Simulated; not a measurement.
# Li: a listed cell, distorted in several ways

How do energy, forces, pressure and gap of Li change under moves of single atoms, swapped elements, distortions that keep the symmetry? Each case is one self-consistent run.

Method: DFT PBE, scalar-relativistic, plane waves, PAW.

1 further run of the same task is left out (set aside as unsound or not needed).

### Step 1. The structure to begin with

The structure is trigonal, space group R-3m (No. 166). The conventional cell has a = 3.101 Å, b = 3.101 Å, c = 22.765 Å, α = 90.00°, β = 90.00°, γ = 120.00°. Li (site symmetry -3m) is surrounded by 12 Li at 3.10 Å. Around Li (site symmetry 3m) lie 12 Li at 3.09 to 3.10 Å.

Structure file:

```
Li
1.0
     1.55050    0.89518    7.58830
    -1.55050    0.89518    7.58830
     0.00000   -1.79036    7.58830
Li
3
Cartesian
  0.0000 0.0000 0.0000
  0.0000 0.0000 5.0538
  0.0000 0.0000 17.7111
```

The structure comes from the Crystallography Open Database.

### Step 2. Substitution of an element, cell strained: Li → Rb, first probe

The change: Rb takes all sites of Li, and lengths are scaled by 1.431 as a first guess of the size; strain xx, yy, zz, yz, xz, xy = -1.2, -1.2, -1.2, +0.0, +0.0, +0.0 %.

Contents of input.yaml:

```yaml
crystal:
  lattice:
    - [2.1933207195, 1.2663143078, 10.7343351941]
    - [-2.1933207195, 1.2663143078, 10.7343351941]
    - [0.0, -2.5326286157, 10.7343351941]
  atoms:
    - { symbol: Rb, position: [0.0, 0.0, 0.0] }
    - { symbol: Rb, position: [0.222, 0.222, 0.222] }
    - { symbol: Rb, position: [0.778, 0.778, 0.778] }
basis:
  ecutwfc: 420
kpoints:
  mp_grid: { grid: [6, 6, 6] }
hamiltonian:
  xc: pbe
scf:
  occupations: { method: gaussian, width: 0.1 }
output:
  forces: true
  stress: true
  eigenvalues: true
```

The run is started by

```console
$ dft run input.yaml --threads 1 --pin off --max-ram 1331MiB --backend cpu --events-out ev --progress --plain --runs-dir out
```

Log, cut to the lines that bear on the results:

```text
Warning: RAYON_NUM_THREADS=1 ignored (pool sized by the plan → 1); use --threads N
[...]
Pseudopotentials: kind: paw
Pseudopotential: Rb, paw, valence charge 9, recommended cutoff 420 eV (normal), Rb.paw
Functional definition: PBE
[...]
Crystal: 3 atoms, lattice volume = 178.883 Å³
Basis set: ecut = 420 eV, 3533 PW (Γ), FFT grids on a1−a3, a2−a3, a3, exchange–correlation on 60×60×150 points (8 copies of the dense FFT grid, shifted against one another)
Bands: 18, of which v1, the nominal top of the filled ones, is band 14 counted from 1 (13 counted from 0)
Symmetry: 12 space group operations
Space group: R-3m (ITA 166), of the structure as read, at distance tolerance 5.6e-5 Å
k-points: 32 of 216
[...]
SCF iter   1: F=—  HF=-9801.472802 eV  |F-HF|=—  |Δ(HF+E_count)|=         —  Δρ=8.34e-4  dr2=2.21e-3  ethr=1.77e-3  ⟨swp⟩=7.0  Hψ=3082  notcnv=0
[...]
SCF iter   6: F=-9801.475303 eV  HF=-9801.475303 eV  |F-HF|=9.82e-11  |Δ(HF+E_count)|=   7.55e-7  Δρ=6.54e-6  dr2=8.67e-8  ethr=3.70e-10  ⟨swp⟩=4.3  Hψ=3053  notcnv=0
[...]
SCF converged after 6 iterations
Free energy (F): -9801.475303 eV
[...]
E sigma→0 (E₀):  -9801.466207 eV
Entropy (-TS):   -0.018193 eV (-6.064 meV/atom)
Fermi energy:    4.158899 eV
[...]
--- Forces (eV/Å), atoms counted from 1 ---
  atom   1  Rb    -0.00000000     0.00000000    -0.00000000
  atom   2  Rb     0.00000000    -0.00000000     0.01102081
  atom   3  Rb    -0.00000000     0.00000000    -0.01102081
[...]
--- Stress (GPa, compression-positive) ---
        2.702718       0.000000       0.000000
        0.000000       2.702718       0.000000
       -0.000000       0.000000       2.549166
  P = ⅓ Tr σ = 2.6515 GPa (26.515 kbar)
--- Band table (eV; the first three rows and the last of 32) ---
  k-point 0: bands = ["-24.6459", "-24.6263", "-24.6246", "-8.8808", "-8.8771", "-8.6267", "-8.6267", "-8.6261", "-8.6261", "-8.5907", "-8.5907", "-8.5902", "1.5942", "3.1933", "3.1965", "6.0419", "6.0722", "7.8538"]
[...]
```

Run time: 8.3 s. Hardware: 1 thread of an x86-64 CPU, shared host; peak memory 0.41 GiB.

### Step 3. One element swapped, cell strained: Li → Rb

Changes to input.yaml since step 2:

```diff
@@ -12,3 +12,3 @@
 kpoints:
-  mp_grid: { grid: [6, 6, 6] }
+  mp_grid: { grid: [12, 12, 12] }
 hamiltonian:
```

The run is started by

```console
$ dft run input.yaml --threads 1 --pin off --max-ram 1331MiB --backend cpu --events-out ev --progress --plain --runs-dir out
```

Log, cut to the lines that bear on the results:

```text
Warning: RAYON_NUM_THREADS=1 ignored (pool sized by the plan → 1); use --threads N
[...]
Pseudopotentials: kind: paw
Pseudopotential: Rb, paw, valence charge 9, recommended cutoff 420 eV (normal), Rb.paw
Functional definition: PBE
[...]
Crystal: 3 atoms, lattice volume = 178.883 Å³
Basis set: ecut = 420 eV, 3533 PW (Γ), FFT grids on a1−a3, a2−a3, a3, exchange–correlation on 60×60×150 points (8 copies of the dense FFT grid, shifted against one another)
Bands: 18, of which v1, the nominal top of the filled ones, is band 14 counted from 1 (13 counted from 0)
Symmetry: 12 space group operations
Space group: R-3m (ITA 166), of the structure as read, at distance tolerance 5.6e-5 Å
k-points: 189 of 1728
[...]
SCF iter   1: F=—  HF=-9801.503174 eV  |F-HF|=—  |Δ(HF+E_count)|=         —  Δρ=7.77e-4  dr2=1.92e-3  ethr=1.77e-3  ⟨swp⟩=7.1  Hψ=18219  notcnv=0
[...]
SCF iter   6: F=-9801.505465 eV  HF=-9801.505465 eV  |F-HF|=5.72e-9  |Δ(HF+E_count)|=   4.71e-7  Δρ=6.91e-6  dr2=8.35e-8  ethr=3.70e-10  ⟨swp⟩=7.3  Hψ=18271  notcnv=0
[...]
SCF converged after 6 iterations
Free energy (F): -9801.505465 eV
[...]
E sigma→0 (E₀):  -9801.498292 eV
Entropy (-TS):   -0.014345 eV (-4.782 meV/atom)
Fermi energy:    4.169446 eV
[...]
--- Forces (eV/Å), atoms counted from 1 ---
  atom   1  Rb     0.00000000     0.00000000     0.00000000
  atom   2  Rb     0.00000000    -0.00000000     0.01162409
  atom   3  Rb     0.00000000     0.00000000    -0.01162409
[...]
--- Stress (GPa, compression-positive) ---
        2.618310      -0.000000       0.000000
       -0.000000       2.618310       0.000000
        0.000000       0.000000       2.556170
  P = ⅓ Tr σ = 2.5976 GPa (25.976 kbar)
--- Band table (eV; the first three rows and the last of 189) ---
  k-point 0: bands = ["-24.6474", "-24.6274", "-24.6266", "-8.8822", "-8.8777", "-8.6279", "-8.6279", "-8.6276", "-8.6276", "-8.5921", "-8.5921", "-8.5913", "1.5946", "3.1939", "3.1968", "6.0424", "6.0726", "7.8537"]
[...]
```

It took 43 s on 1 thread of an x86-64 CPU, shared host; peak memory 0.72 GiB.

### Step 4. A change within the space group

Against the listed cell: strain xx, yy, zz, yz, xz, xy = +1.1, +1.1, +7.1, +0.0, +0.0, +0.0 %; atoms moved by 0.10 Å root mean square, at most 0.12 Å.

Contents of input.yaml:

```yaml
crystal:
  lattice:
    - [1.5671048096, 0.9047683837, 8.124868693]
    - [-1.5671048096, 0.9047683837, 8.124868693]
    - [0.0, -1.8095367674, 8.124868693]
  atoms:
    - { symbol: Li, position: [0.0, 0.0, 0.0] }
    - { symbol: Li, position: [0.2166200296, 0.2166200296, 0.2166200296] }
    - { symbol: Li, position: [0.7833799704, 0.7833799704, 0.7833799704] }
basis:
  ecutwfc: 420
kpoints:
  mp_grid: { grid: [15, 15, 15] }
hamiltonian:
  xc: pbe
scf:
  occupations: { method: gaussian, width: 0.1 }
output:
  forces: true
  stress: true
  eigenvalues: true
```

The run is started by

```console
$ dft run input.yaml --threads 1 --pin off --max-ram 1331MiB --backend cpu --events-out ev --progress --plain --runs-dir out
```

Log, cut to the lines that bear on the results:

```text
Warning: RAYON_NUM_THREADS=1 ignored (pool sized by the plan → 1); use --threads N
[...]
Pseudopotentials: kind: paw
Pseudopotential: Li, paw, valence charge 3, recommended cutoff 420 eV (normal), Li.paw
Functional definition: PBE
[...]
Crystal: 3 atoms, lattice volume = 69.120 Å³
Basis set: ecut = 420 eV, 1335 PW (Γ), FFT grids on a1−a3, a2−a3, a3, exchange–correlation on 48×48×120 points (8 copies of the dense FFT grid, shifted against one another)
Bands: 9, of which v1, the nominal top of the filled ones, is band 5 counted from 1 (4 counted from 0)
Symmetry: 12 space group operations
Space group: R-3m (ITA 166), of the structure as read, at distance tolerance 4.1e-5 Å
k-points: 344 of 3375
[...]
SCF iter   1: F=—  HF=-613.989134 eV  |F-HF|=—  |Δ(HF+E_count)|=         —  Δρ=6.89e-4  dr2=3.60e-3  ethr=1.77e-3  ⟨swp⟩=4.1  Hψ=18428  notcnv=0
[...]
SCF iter   6: F=-613.988524 eV  HF=-613.988524 eV  |F-HF|=7.96e-12  |Δ(HF+E_count)|=  1.56e-10  Δρ=9.26e-8  dr2=7.36e-12  ethr=5.90e-12  ⟨swp⟩=1.7  Hψ=9169  notcnv=0
[...]
SCF converged after 6 iterations
Free energy (F): -613.988524 eV
[...]
E sigma→0 (E₀):  -613.984166 eV
Entropy (-TS):   -0.008717 eV (-2.906 meV/atom)
Fermi energy:    0.642767 eV
[...]
--- Forces (eV/Å), atoms counted from 1 ---
  atom   1  Li    -0.00000000     0.00000000     0.00000000
  atom   2  Li     0.00000000    -0.00000000     0.20795179
  atom   3  Li     0.00000000     0.00000000    -0.20795179
[...]
--- Stress (GPa, compression-positive) ---
       -1.028026      -0.000000       0.000000
        0.000000      -1.028026      -0.000000
       -0.000000      -0.000000      -1.881991
  P = ⅓ Tr σ = -1.3127 GPa (-13.127 kbar)
--- Band table (eV; the first three rows and the last of 344) ---
  k-point 0: bands = ["-46.2097", "-46.0538", "-46.0440", "-2.7689", "-1.0643", "-0.9785", "4.8764", "5.4056", "12.7893"]
[...]
```

Wall time 19 s (1 thread of an x86-64 CPU, shared host); peak memory 0.49 GiB.

### Step 5. A distortion that keeps the symmetry

Against the listed cell: strain xx, yy, zz, yz, xz, xy = +1.0, +1.0, -5.0, +0.0, +0.0, +0.0 %; atoms moved by 0.03 Å root mean square, at most 0.04 Å.

Contents of input.yaml:

```yaml
crystal:
  lattice:
    - [1.56654663, 0.9044461185, 7.211540905]
    - [-1.56654663, 0.9044461185, 7.211540905]
    - [0.0, -1.8088922371, 7.211540905]
  atoms:
    - { symbol: Li, position: [0.0, 0.0, 0.0] }
    - { symbol: Li, position: [0.2236139911, 0.2236139911, 0.2236139911] }
    - { symbol: Li, position: [0.7763860089, 0.7763860089, 0.7763860089] }
basis:
  ecutwfc: 420
kpoints:
  mp_grid: { grid: [15, 15, 15] }
hamiltonian:
  xc: pbe
scf:
  occupations: { method: gaussian, width: 0.1 }
output:
  forces: true
  stress: true
  eigenvalues: true
  populations: true
```

The run is started by

```console
$ dft run input.yaml --threads 1 --pin off --max-ram 1331MiB --backend cpu --events-out ev --progress --plain --runs-dir out
```

Log, cut to the lines that bear on the results:

```text
Warning: RAYON_NUM_THREADS=1 ignored (pool sized by the plan → 1); use --threads N
[...]
Pseudopotentials: kind: paw
Pseudopotential: Li, paw, valence charge 3, recommended cutoff 420 eV (normal), Li.paw
Functional definition: PBE
[...]
Crystal: 3 atoms, lattice volume = 61.306 Å³
Basis set: ecut = 420 eV, 1195 PW (Γ), FFT grids on a1−a3, a2−a3, a3, exchange–correlation on 48×48×100 points (8 copies of the dense FFT grid, shifted against one another)
Bands: 9, of which v1, the nominal top of the filled ones, is band 5 counted from 1 (4 counted from 0)
Symmetry: 12 space group operations
Space group: R-3m (ITA 166), of the structure as read, at distance tolerance 3.9e-5 Å
k-points: 344 of 3375
[...]
SCF iter   1: F=—  HF=-614.055001 eV  |F-HF|=—  |Δ(HF+E_count)|=         —  Δρ=3.10e-4  dr2=2.65e-4  ethr=1.77e-3  ⟨swp⟩=4.1  Hψ=18284  notcnv=0
[...]
SCF iter   6: F=-614.054854 eV  HF=-614.054854 eV  |F-HF|=3.80e-9  |Δ(HF+E_count)|=   6.75e-9  Δρ=1.17e-6  dr2=4.80e-9  ethr=5.04e-10  ⟨swp⟩=2.5  Hψ=10024  notcnv=0
[...]
SCF converged after 6 iterations
Free energy (F): -614.054854 eV
[...]
E sigma→0 (E₀):  -614.051004 eV
Entropy (-TS):   -0.007700 eV (-2.567 meV/atom)
Fermi energy:    0.972585 eV
[...]
--- Forces (eV/Å), atoms counted from 1 ---
  atom   1  Li     0.00000000     0.00000000     0.00000000
  atom   2  Li     0.00000000     0.00000000    -0.06185277
  atom   3  Li     0.00000000    -0.00000000     0.06185277
[...]
--- Stress (GPa, compression-positive) ---
       -0.460921      -0.000000       0.000000
       -0.000000      -0.460921      -0.000000
        0.000000      -0.000000       0.516019
  P = ⅓ Tr σ = -0.1353 GPa (-1.353 kbar)
--- Band table (eV; the first three rows and the last of 344) ---
  k-point 0: bands = ["-45.5485", "-45.5378", "-45.5014", "-2.5651", "-0.4264", "-0.4250", "7.3427", "7.5257", "13.0850"]
[...]
--- Löwdin populations: 3 sites ---
  site symbol       q [e]
     0     Li      2.9008
     1     Li      2.9147
     2     Li      2.9147
  spilling = 0.029964 (of n_electrons = 9.000000)
```

Wall time 23 s (1 thread of an x86-64 CPU, shared host); peak memory 0.46 GiB.

Per atom:

```
atom  Löwdin electrons
 Li1              2.90
 Li2              2.91
 Li3              2.91
```

The Löwdin counts miss 0.27 of the 9 electrons, which the atomic orbitals do not span, so they are no charges.

### Step 6. A single atom displaced

What differs from the listed cell: atom 3 (Li) moved by 0.09 Å.

Contents of input.yaml:

```yaml
crystal:
  lattice:
    - [1.5504989657, 0.8951809952, 7.5883]
    - [-1.5504989657, 0.8951809952, 7.5883]
    - [0.0, -1.7903619905, 7.5883]
  atoms:
    - { symbol: Li, position: [0.0, 0.0, 0.0] }
    - { symbol: Li, position: [0.222, 0.222, 0.222] }
    - { symbol: Li, position: [0.8012866869, 0.7878071551, 0.7457970031] }
basis:
  ecutwfc: 420
kpoints:
  mp_grid: { grid: [15, 15, 15] }
hamiltonian:
  xc: pbe
scf:
  occupations: { method: gaussian, width: 0.1 }
output:
  forces: true
  stress: true
  eigenvalues: true
```

The run is started by

```console
$ dft run input.yaml --threads 1 --pin off --max-ram 1331MiB --backend cpu --events-out ev --progress --plain --runs-dir out
```

Log, cut to the lines that bear on the results:

```text
Warning: RAYON_NUM_THREADS=1 ignored (pool sized by the plan → 1); use --threads N
[...]
Pseudopotentials: kind: paw
Pseudopotential: Li, paw, valence charge 3, recommended cutoff 420 eV (normal), Li.paw
Functional definition: PBE
[...]
Crystal: 3 atoms, lattice volume = 63.194 Å³
Basis set: ecut = 420 eV, 1231 PW (Γ), FFT grids on a1−a3, a2−a3, a3, exchange–correlation on 48×48×108 points (8 copies of the dense FFT grid, shifted against one another)
Bands: 9, of which v1, the nominal top of the filled ones, is band 5 counted from 1 (4 counted from 0)
Symmetry: 1 space group operations
Space group: P1 (ITA 1), of the structure as read, at distance tolerance 4.0e-5 Å
k-points: 1688 of 3375 (time reversal used)
[...]
SCF iter   1: F=—  HF=-614.059712 eV  |F-HF|=—  |Δ(HF+E_count)|=         —  Δρ=1.66e-4  dr2=1.74e-5  ethr=1.77e-3  ⟨swp⟩=4.1  Hψ=89368  notcnv=0
[...]
SCF iter   6: F=-614.059577 eV  HF=-614.059577 eV  |F-HF|=3.14e-9  |Δ(HF+E_count)|=   5.53e-9  Δρ=7.15e-7  dr2=3.66e-9  ethr=2.02e-10  ⟨swp⟩=1.6  Hψ=49763  notcnv=0
[...]
SCF converged after 6 iterations
Free energy (F): -614.059577 eV
[...]
E sigma→0 (E₀):  -614.055163 eV
Entropy (-TS):   -0.008828 eV (-2.943 meV/atom)
Fermi energy:    0.896423 eV
[...]
--- Forces (eV/Å), atoms counted from 1 ---
  atom   1  Li     0.00164303     0.00900812     0.00334664
  atom   2  Li     0.00129997     0.00792514     0.01548244
  atom   3  Li    -0.00294301    -0.01693326    -0.01882949
[...]
--- Stress (GPa, compression-positive) ---
       -0.605812      -0.017136       0.002399
       -0.017136      -0.469053       0.010131
        0.002399       0.010131      -0.484737
  P = ⅓ Tr σ = -0.5199 GPa (-5.199 kbar)
--- Band table (eV; the first three rows and the last of 1688) ---
  k-point 0: bands = ["-45.6804", "-45.6686", "-45.6629", "-2.6208", "-0.6818", "-0.6791", "6.4110", "6.4555", "13.3013"]
[...]
```

Wall time 2.3 min (1 thread of an x86-64 CPU, shared host); peak memory 1.1 GiB.

### Step 7. All points side by side

```
step                                         case  energy (meV/atom)  pressure (GPa)  largest force (eV/Å)  gap on the mesh (eV)
   3  one element swapped, cell strained: Li → Rb                n/a             2.6                  0.01                  0.00
   4              a change within the space group               +0.0            -1.3                  0.21                  0.00
   5         a distortion that keeps the symmetry              -22.3            -0.1                  0.06                  0.00
   6                      a single atom displaced              -23.7            -0.5                  0.03                  0.00
```

Energies are counted from step 4, with the smearing taken to zero. Other atoms or functionals have another zero of energy (n/a). A gap of 0.00 means none on the mesh at this level.

Among the distorted cells of the listed formula and level the largest force, 0.21 eV/Å, comes in step 4, shared by 2 atoms. The distorted cells of the listed formula and level show no gap on the mesh.
